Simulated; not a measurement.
# CH₆GaNO₂: trial inputs and their diagnosis

3 inputs were typed for CH₆GaNO₂. Each is run as it stands; the log then has to tell whether the result can be used.

Program: an electronic-structure code, Gaussian basis. Level of theory: the settings change from run to run. These are calculated values, not measurements.

### Step 1. The relaxed structure

The geometry comes from an earlier relaxation with PBE0-D4 in a triple-zeta def2 set; it is a stationary point, not always the lowest conformer.

SMILES `C[O][Ga]([NH2])[OH]`, 11 atoms, charge 0, spin multiplicity 1.

Atoms are counted from 1 here; the program's logs count them from 0.

Bond lengths: C1–O2 1.408 Å, C1–H6 1.096 Å, C1–H7 1.096 Å, C1–H8 1.096 Å, O2–Ga3 1.771 Å, Ga3–N4 1.810 Å, Ga3–O5 1.785 Å, N4–H9 1.007 Å, N4–H10 1.006 Å, O5–H11 0.958 Å. Angles: O2–C1–H6 109.7°, O2–C1–H7 113.2°, O2–C1–H8 109.7°, H6–C1–H7 108.0°, H6–C1–H8 108.0°, H7–C1–H8 108.0°, C1–O2–Ga3 122.4°, O2–Ga3–N4 119.2°, O2–Ga3–O5 115.6°, N4–Ga3–O5 125.1°, Ga3–N4–H9 119.1°, Ga3–N4–H10 121.2°, H9–N4–H10 111.2°, Ga3–O5–H11 114.6°.

### Step 2. Input 1

Contents of in.yaml:

```yaml
crystal:
  periodic: [false, false, false]
  atoms:
    - {symbol: C, position_ang: [-1.169507, -1.422594, 0.834702]}
    - {symbol: O, position_ang: [-0.501748, -0.308854, 0.989702]}
    - {symbol: Ga, position_ang: [0.453852, 0.543733, -0.352968]}
    - {symbol: N, position_ang: [1.506023, 1.973558, 0.062150]}
    - {symbol: O, position_ang: [0.110459, -0.573037, -2.236977]}
    - {symbol: H, position_ang: [-2.402098, -1.259577, 1.235401]}
    - {symbol: H, position_ang: [-1.310730, -1.977330, 0.029822]}
    - {symbol: H, position_ang: [-0.974154, -2.157984, 1.722568]}
    - {symbol: H, position_ang: [1.450586, 2.593175, 0.757831]}
    - {symbol: H, position_ang: [1.959776, 2.500032, -0.708730]}
    - {symbol: H, position_ang: [0.848535, -0.222111, -2.736888]}
basis:
  gaussian: {orbitals: STO-3G}
magnetization: {spin_polarized: true, initial_magnetization: 0}
hamiltonian: {xc: {name: wB97X}}
relax: {f_tol: 0.001, max_steps: 1}
output: {forces: true}
```

On the command line:

```console
$ dft run in.yaml --threads 4 --pin off --events-out ev --progress --plain --max-ram 10444MiB
```

The log of the run:

```text
Functional definition: wB97X
  name "wB97X"
  cite "Chai & Head-Gordon, J. Chem. Phys. 128, 084106 (2008) doi:10.1063/1.2834918"
  cite "Becke, J. Chem. Phys. 107, 8554 (1997) doi:10.1063/1.475007"
  parameter omega = 0.3/bohr
  parameter cx = 0.157706
  parameter cx1 = 0.726479
  parameter cx2 = 1.04760
  parameter cx3 = -5.70635
  parameter cx4 = 13.2794
  parameter css1 = -4.33879
  parameter css2 = 18.2308
  parameter css3 = -31.7430
  parameter css4 = 17.2901
  parameter cos1 = 2.37031
  parameter cos2 = -11.3995
  parameter cos3 = 6.58405
  parameter cos4 = -3.78132
  # The coefficients of nought are those of the uniform gas.
  exchange = spin_sum(e_x_unif_sr(omega)*poly(b97_u_x, 1 - cx, cx1, cx2, cx3, cx4)) + cx*exact_x_sr(omega)
      + exact_x_lr(omega)
  correlation = spin_sum(e_c_pw_same_spin*poly(b97_u_same, 1, css1, css2, css3, css4))
      + integral(e_c_pw_opposite_spin*poly(b97_u_opposite, 1, cos1, cos2, cos3, cos4))
581 factors; integrals over basis functions are off by at most 2.8e-5 eV
198 factors; integrals over basis functions are off by at most 6.1e-7 eV
mean field evaluation 1: about -57901.4288 eV, gradient 3.5e2 eV
mean field evaluation 2: about -58164.7585 eV, gradient 9.3e1 eV
mean field evaluation 4: about -58311.8458 eV, gradient 7.8e1 eV
mean field evaluation 8: about -58388.6410 eV, gradient 9.5e0 eV
mean field evaluation 16: about -58389.2282 eV, gradient 1.4e-2 eV
mean field evaluation 32: about -58389.2530 eV, gradient 5.5e-2 eV
mean field -58389.25290778 eV, -2145.7654667039 hartree, gradient 2.6e-5 eV, S^2 0.186953; 7 other end points of the search recorded, 0 dependent functions left out
the calculation of the forces begins
reference -58389.25288502 eV, -2145.7654658673 hartree; 33, 33 occupied and 11, 11 virtual orbitals, 581 factors
relax step   1: F+E_penalty+E_count = -58389.25290778 eV  Δ(F+E_penalty+E_count) = +0.000e0 eV  max|allowed force component| = 9.677e0 eV/Å  Δτ_max = 0.0000 Å  (231 SCF iters, accepted)
Error: geometry relaxation did not converge after 1 steps: max|allowed force component| = 9.68e0 eV/Å (threshold 1.0e-3). Raise `relax.max_steps` over both its present limit and 1, loosen `relax.f_tol`, or start from a geometry closer to equilibrium. Where this run's directory can be resumed (`checkpoint.write`), a resume goes on for up to `relax.max_steps` more
```

Wall time 9 s (4 threads of Arm Neoverse V1, shared host); peak memory 0.31 GiB.

**Diagnosis.** The run did not converge. The relaxation is allowed too few steps for its threshold. The start was also shaken off the relaxed geometry, so there is far to go. Fix: raise relax.max_steps.

### Step 3. Input 2

Contents of in.yaml:

```yaml
crystal:
  periodic: [false, false, false]
  atoms:
    - {symbol: C, position_ang: [-1.248516, -1.377308, 0.966319]}
    - {symbol: O, position_ang: [-0.460609, -0.214446, 1.063103]}
    - {symbol: Ga, position_ang: [0.421581, 0.453137, -0.319962]}
    - {symbol: N, position_ang: [1.509120, 1.877764, -0.068346]}
    - {symbol: O, position_ang: [0.222816, -0.428553, -1.858744]}
    - {symbol: H, position_ang: [-2.281639, -1.148269, 1.250708]}
    - {symbol: H, position_ang: [-1.261365, -1.808208, -0.041214]}
    - {symbol: H, position_ang: [-0.869101, -2.139164, 1.656535]}
    - {symbol: H, position_ang: [1.420523, 2.418103, 0.776675]}
    - {symbol: H, position_ang: [1.800754, 2.453456, -0.840065]}
    - {symbol: H, position_ang: [0.746446, -0.086521, -2.585008]}
basis:
  gaussian: {orbitals: aug-pcseg-2}
hamiltonian: {xc: {name: HF}}
correlation: {method: mp2, frozen_orbitals: {C: 9}}
output: {forces: true}
```

The command is unchanged.

The log of the run:

```text
Functional definition: HF
  name "HF"
  cite "Fock, Z. Phys. 61, 126 (1930) doi:10.1007/BF01340294"
  parent pbe
  exchange = exact_x
  correlation = 0
Error: "frozen_orbitals" has no count for O
```

It took 0.05 s on 4 threads of Arm Neoverse V1, shared host.

**Diagnosis.** Refused before any calculation. Frozen orbitals are typed for one element alone, and the program wants a count for each. Fix: leave frozen_orbitals out, or give every element a count that its core really has.

### Step 4. Input 3

Contents of in.yaml:

```yaml
crystal:
  periodic: [false, false, false]
  atoms:
    - {symbol: C, position_ang: [-0.749110, -0.826385, 0.676423]}
    - {symbol: O, position_ang: [-0.276366, -0.128668, 0.744172]}
    - {symbol: Ga, position_ang: [0.295107, 0.317196, -0.191977]}
    - {symbol: N, position_ang: [0.905472, 1.126658, -0.041008]}
    - {symbol: O, position_ang: [0.133690, -0.299987, -1.115247]}
    - {symbol: H, position_ang: [-1.368983, -0.803788, 0.875495]}
    - {symbol: H, position_ang: [-0.756819, -1.265746, -0.028850]}
    - {symbol: H, position_ang: [-0.608371, -1.497415, 1.159574]}
    - {symbol: H, position_ang: [0.852314, 1.450862, 0.466005]}
    - {symbol: H, position_ang: [1.080453, 1.717419, -0.504039]}
    - {symbol: H, position_ang: [0.522512, -0.051913, -1.551005]}
basis:
  gaussian: {orbitals: STO-3G}
magnetization: {spin_polarized: true, initial_magnetization: 0}
hamiltonian: {xc: {name: HF}}
output: {forces: true}
```

Launched as before.

The log of the run:

```text
Functional definition: HF
  name "HF"
  cite "Fock, Z. Phys. 61, 126 (1930) doi:10.1007/BF01340294"
  parent pbe
  exchange = exact_x
  correlation = 0
570 factors; integrals over basis functions are off by at most 6.2e-5 eV
mean field evaluation 1: about -58180.4405 eV, gradient 3.9e1 eV
mean field evaluation 2: about -58180.7483 eV, gradient 3.8e1 eV
mean field evaluation 4: about -58186.5157 eV, gradient 1.6e0 eV
mean field evaluation 8: about -58186.5404 eV, gradient 2.7e-4 eV
mean field -58186.54035654 eV, -2138.3159178494 hartree, gradient 9.4e-6 eV, S^2 0.000000; 0 other end points of the search recorded, 0 dependent functions left out
the calculation of the forces begins
reference -58186.54035654 eV, -2138.3159178494 hartree; 33, 33 occupied and 11, 11 virtual orbitals, 570 factors
Total energy: -58186.54035654 eV, -2138.3159178494 hartree
Atom 0 at    -0.749110    -0.826385     0.676423 Å, force   -31.427527  -110.556900   -13.926291 eV/Å
Atom 1 at    -0.276366    -0.128668     0.744172 Å, force    50.416460    99.430386    78.042664 eV/Å
Atom 2 at     0.295107     0.317196    -0.191977 Å, force   -43.858916   -35.867794    11.529367 eV/Å
Atom 3 at     0.905472     1.126658    -0.041008 Å, force   103.384527    83.182943   -31.352449 eV/Å
Atom 4 at     0.133690    -0.299987    -1.115247 Å, force   -55.418903   -96.573849   -65.210052 eV/Å
Atom 5 at    -1.368983    -0.803788     0.875495 Å, force   -73.942745     0.538005    20.096164 eV/Å
Atom 6 at    -0.756819    -1.265746    -0.028850 Å, force    -2.546721   -14.035529   -21.520419 eV/Å
Atom 7 at    -0.608371    -1.497415     1.159574 Å, force     4.908610   -20.949743    14.567366 eV/Å
Atom 8 at     0.852314     1.450862     0.466005 Å, force    -1.870616    52.770637    79.928547 eV/Å
Atom 9 at     1.080453     1.717419    -0.504039 Å, force    11.482931    21.906902   -16.439001 eV/Å
Atom 10 at     0.522512    -0.051913    -1.551005 Å, force    38.872899    20.154943   -55.715896 eV/Å
Dipole moment:     0.311443     0.522549    -0.243125 e Å
```

It took 0.45 s on 4 threads of Arm Neoverse V1, shared host.

What is wrong: The run converged, but a converged run isn't a right one. The geometry is squeezed well below its size. The shortest distance is 0.60 Å (N4–H9), against 0.96 Å in the relaxed molecule. Its energy is no property of the relaxed molecule. Fix: use the relaxed coordinates.

### Step 5. Summary

```
input            level          ended                                                                                    cause    time
    1     wB97X/STO-3G  not converged                                the relaxation is allowed too few steps for its threshold     9 s
    2  MP2/aug-pcseg-2        refused  frozen orbitals are typed for one element alone, and the program wants a count for each  0.05 s
    3        HF/STO-3G      converged                                             the geometry is squeezed well below its size  0.45 s
```

**Reading.** 1 not converged, 1 refused, 1 converged. A refusal costs next to no computing time. The dangerous case is the input that converges on a wrong geometry, charge, spin, basis or grid: often only a look at the input shows it.
